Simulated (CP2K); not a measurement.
## Al2Pd under changes of volume

One of the cells (17.107 Å³/atom); the others are scaled copies at fixed shape and fractional positions:

```
Pd Al
1.0
     4.17127    0.00000    0.00000
     2.08564    3.61243    0.00000
     2.08564    1.20414    3.40583
Pd Al
1 2
Direct
  0.00000 0.00000 0.00000
  0.75000 0.75000 0.75000
  0.25000 0.25000 0.25000
```

The cell comes from a database or a generator and needn't be the stable form of this composition.

| Item | Value |
| --- | --- |
| Program | CP2K 2026.2 |
| Functional | LDA |
| Potentials or basis | GTH_POTENTIALS Pd GTH-PADE-q18, Al GTH-PADE-q3; TZVP-MOLOPT-PBE-GTH basis |
| Density cutoff | 6803 eV |
| k mesh | 8 × 8 × 8 |
| Occupations | fermi-dirac, width 0.0259 eV |
| Spin | no spin polarisation |

| volume (Å³/atom) | energy over the lowest point (meV/atom) | pressure (GPa) |
| --- | --- | --- |
| 16.080 | ? | ? |
| 16.423 | 0.00 | -0.5 |
| 16.765 | 3.72 | -3.0 |
| 17.107 | 12.46 | -5.2 |
| 17.449 | 25.67 | -7.2 |
| 17.791 | 42.87 | -8.9 |
| 18.133 | 63.62 | -10.5 |

Problem. What does the run at 16.080 Å³/atom give?

Solution. Energy over the lowest point 1.90 meV/atom; pressure 2.3 GPa.

Worked out: A Birch-Murnaghan fit of order 3 (a polynomial in V^(-2/3)) to the other rows has its minimum at 16.36 Å³/atom, just outside them, with B0 = V·E''(V) = 129 GPa and B' = 4.5. It gives 1.93 meV/atom at 16.080 Å³/atom, against the run's 1.90, and -dE/dV = 2.3 GPa, against 2.3.

Energies are extrapolated to zero smearing.

Caveats: the basis of atomic orbitals isn't converged, which shifts pressures, moduli and gaps.

Time and hardware: 7 timed runs behind this (LDA single point; inputs of 3 atoms) took 57 to 69 s of wall time each (median 62 s), on one thread of Arm Neoverse V2. Launch command: `OMP_NUM_THREADS=1 cp2k.psmp -i al2pd_eos.inp -o al2pd_eos.out`. The hosts were shared, so the times are rough.
